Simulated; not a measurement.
# Molecular dynamics of La4H8O

input.yaml

```yaml
accuracy: low
crystal:
  lattice:
    - [5.656344, 0.0, 0.0]
    - [0.0, 5.656344, 0.0]
    - [0.0, 0.0, 5.656344]
  atoms:
    - { symbol: La, position: [-0.00707759, 0.00708231, -0.01692203] }
    - { symbol: H, position: [0.76479535, 0.74220953, 0.7541431] }
    - { symbol: H, position: [0.24021912, 0.2214176, 0.23094713] }
    - { symbol: La, position: [0.49921122, 0.50079123, 0.02913131] }
    - { symbol: H, position: [0.25778449, 0.23522324, 0.75413413] }
    - { symbol: H, position: [0.77859113, 0.75977967, 0.23093362] }
    - { symbol: La, position: [0.49930148, -0.03813268, 0.48955934] }
    - { symbol: H, position: [0.21907168, 0.78091892, 0.20990256] }
    - { symbol: H, position: [0.75000291, 0.25002098, 0.73897777] }
    - { symbol: La, position: [0.03811773, 0.50069891, 0.48956368] }
    - { symbol: H, position: [0.76464853, 0.23535967, 0.24816136] }
    - { symbol: H, position: [0.24046887, 0.75951669, 0.76824796] }
    - { symbol: O, position: [0.45252069, 0.54750003, 0.44198698] }
basis:
  ecutwfc: 420.0
kpoints:
  mp_grid: { grid: [3, 3, 3] }
hamiltonian:
  xc: pbesol
scf:
  occupations: { method: fermi_dirac, width: 0.05 }
  lower_state_search: "off"
md:
  timestep: 0.5
  n_steps: 160
  ensemble: nve
  temperature: 3000.0
  initial_velocities: maxwell_boltzmann
  seed: 466439
```

Run as:

```bash
$ dft run input.yaml --threads 1 --pin off --max-ram 3072MiB --backend cpu --events-out ev --progress --plain --runs-dir out
```

It starts from a relaxed structure.

Output, in part (step lines):

```
md step     0: t =     0.00 fs  T =  3000.0 K  F+E_penalty+E_count = -25340.36618839 eV  E_kin = 4.653360 eV  conserved = -25335.71282843 eV  (8 SCF iters)
md step     1: t =     0.50 fs  T =  2982.5 K  F+E_penalty+E_count = -25340.33876512 eV  E_kin = 4.626205 eV  conserved = -25335.71256041 eV  (8 SCF iters)
md step     2: t =     1.00 fs  T =  2928.4 K  F+E_penalty+E_count = -25340.25448812 eV  E_kin = 4.542295 eV  conserved = -25335.71219273 eV  (8 SCF iters)
md step     3: t =     1.50 fs  T =  2841.0 K  F+E_penalty+E_count = -25340.11844756 eV  E_kin = 4.406702 eV  conserved = -25335.71174520 eV  (8 SCF iters)
md step     4: t =     2.00 fs  T =  2724.4 K  F+E_penalty+E_count = -25339.93708476 eV  E_kin = 4.225850 eV  conserved = -25335.71123450 eV  (8 SCF iters)
md step     5: t =     2.50 fs  T =  2583.5 K  F+E_penalty+E_count = -25339.71792619 eV  E_kin = 4.007252 eV  conserved = -25335.71067402 eV  (5 SCF iters)
md step     6: t =     3.00 fs  T =  2423.6 K  F+E_penalty+E_count = -25339.46937051 eV  E_kin = 3.759297 eV  conserved = -25335.71007337 eV  (4 SCF iters)
md step     7: t =     3.50 fs  T =  2250.7 K  F+E_penalty+E_count = -25339.20051831 eV  E_kin = 3.491079 eV  conserved = -25335.70943933 eV  (4 SCF iters)
[... lines left out ...]
md step   160: t =    80.00 fs  T =  1713.2 K  F+E_penalty+E_count = -25338.36823724 eV  E_kin = 2.657437 eV  conserved = -25335.71079982 eV  (8 SCF iters)
```

The steps, from the saved trajectory:

| time (fs) | T (K) | potential energy less start (eV) | conserved less start (meV/atom) |
| --- | --- | --- | --- |
| 0.0 | 3000 | 0.000 | 0.00 |
| 2.5 | 2583 | 0.648 | 0.17 |
| 5.0 | 1716 | 1.997 | 0.41 |
| 7.5 | 1108 | 2.942 | 0.51 |
| 10.0 | 1046 | 3.036 | 0.39 |
| 12.5 | 1231 | 2.748 | 0.33 |
| 15.0 | 1446 | 2.414 | 0.32 |
| 17.5 | 1618 | 2.147 | 0.28 |
| 20.0 | 1623 | 2.138 | 0.24 |
| 22.5 | 1385 | 2.509 | 0.28 |
| 25.0 | 1090 | 2.969 | 0.43 |
| 27.5 | 1181 | 2.827 | 0.41 |
| 30.0 | 1613 | 2.153 | 0.18 |
| 32.5 | 1795 | 1.871 | 0.20 |
| 35.0 | 1744 | 1.953 | 0.38 |
| 37.5 | 1867 | 1.760 | 0.26 |
| 40.0 | 1913 | 1.689 | 0.22 |
| 42.5 | 1716 | 1.995 | 0.30 |
| 45.0 | 1483 | 2.358 | 0.36 |
| 47.5 | 1438 | 2.427 | 0.37 |
| 50.0 | 1567 | 2.226 | 0.19 |
| 52.5 | 1423 | 2.449 | 0.17 |
| 55.0 | 1140 | 2.891 | 0.51 |
| 57.5 | 1463 | 2.387 | 0.19 |
| 60.0 | 1679 | 2.051 | 0.15 |
| 62.5 | 1450 | 2.408 | 0.31 |
| 65.0 | 1156 | 2.866 | 0.40 |
| 67.5 | 1074 | 2.992 | 0.40 |
| 70.0 | 1219 | 2.767 | 0.29 |
| 72.5 | 1298 | 2.644 | 0.22 |
| 75.0 | 1220 | 2.767 | 0.41 |
| 77.5 | 1445 | 2.416 | 0.30 |
| 80.0 | 1713 | 1.998 | 0.16 |

The run went to its last step. The conserved energy stayed within 0.52 meV per atom of its start (net change 0.16 meV per atom), so the integration is sound. Over the second half the temperature averaged 0.47 of the 3000 K drawn at the start: a run that starts near a minimum puts about half its kinetic energy into the potential. A run of 0.08 ps of so small a system gives no equilibrium averages. Limits of this set-up: coarse k mesh, low accuracy level.

Mean squared displacements from the first frame to the last, about the centre of mass: La 0.05 Å², H 1.87 Å², O 0.42 Å².

Last frame:

```xyz
13
Lattice="5.6563 0.0000 0.0000 0.0000 5.6563 0.0000 0.0000 0.0000 5.6563" Properties=species:S:1:pos:R:3
La 0.052 -0.005 -0.163
H 4.407 3.902 4.020
H 1.901 1.420 1.863
La 2.610 2.842 0.035
H 1.334 1.064 3.903
H 2.818 5.587 0.080
La 3.041 -0.060 2.878
H 0.043 2.365 -0.349
H 4.430 1.550 4.278
La 0.147 2.653 2.913
H 4.283 1.641 1.248
H 1.325 4.072 4.229
O 2.468 3.667 2.205
```

The run took 12 min on 1 thread of Intel(R) Xeon(R) 6975P-C (Granite Rapids), with other jobs on the host, peak memory 0.5 GiB.
